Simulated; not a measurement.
The system is CrIr.

```
Ir Cr
1.0
     2.66753    0.00000    0.00000
    -1.33377    2.31015    0.00000
     0.00000    0.00000    4.19974
Ir Cr
1 1
Direct
  0.33333 0.66667 0.50000
  0.66667 0.33333 0.00000
```

The cell comes from a database or a generator and needn't be the stable form of this composition.

```yaml
Program: an electronic-structure code
Task: relaxation of cell and atoms
Functional: LDA
Potentials_or_basis: all-electron LAPW, scalar-relativistic
Basis_error_allowed: 0.001 eV/atom
k_mesh: 8 × 8 × 5
Occupations: methfessel-paxton, width 0.2 eV
Spin: non-collinear spin, random start
Starting_moments: "[[-0.039, 0.064, 0.029], [1.35, 2.229, -1.079]] μB"
Hubbard_terms: Cr d U = 6 eV, Ir d U = 4.5 eV
```

At the start: volume 12.94 Å³/atom.

Q: How do energy, volume and symmetry change on relaxing?

A: Over 5 steps the energy falls by 244.6 meV/atom and the volume is 15.11 Å³/atom (+16.8 %); space group P-6m2 (No. 187, to 0.05 Å); moment 4.31 μB per cell.

Step by step:
| step | energy change (eV) | largest force (eV/Å) | volume (Å³) |
| --- | --- | --- | --- |
| 1 | 0.0000 | 0.0000 | 25.88 |
| 2 | -0.4714 | 0.0000 | 29.77 |
| 3 | -0.4865 | 0.0000 | 30.09 |
| 4 | -0.4890 | 0.0000 | 30.23 |
| 5 | -0.4891 | 0.0000 | 30.23 |

Final structure:
```
CELL_PARAMETERS angstrom
2.78377 0.00000 0.00000
-1.39189 2.41082 0.00000
0.00000 0.00000 4.50429
ATOMIC_POSITIONS crystal
Ir 0.33333 0.66667 0.50000
Cr 0.66667 0.33333 0.00000
```

Caveat: the k mesh is thin for a metal, which can move the energy by tens of meV per atom; the magnetic state may not be the lowest; the electronic state changed during the relaxation; the volume moved by over 15 %; U is the effective U less J, on atomic orbitals that reach past the spheres; the U is typed as a test and isn't derived for this compound.

The LDA+U cell relaxation behind this (2 atoms in its input) took 32 min (wall time) on 2 threads of Intel Xeon 6975P-C (Granite Rapids), with a peak memory of 3.9 GiB. Launch command: `dft run input.yaml --threads 2 --pin off --max-ram 6144MiB --backend cpu --events-out ev --progress --plain --runs-dir out`. The host was shared with other jobs. The program was a development build.
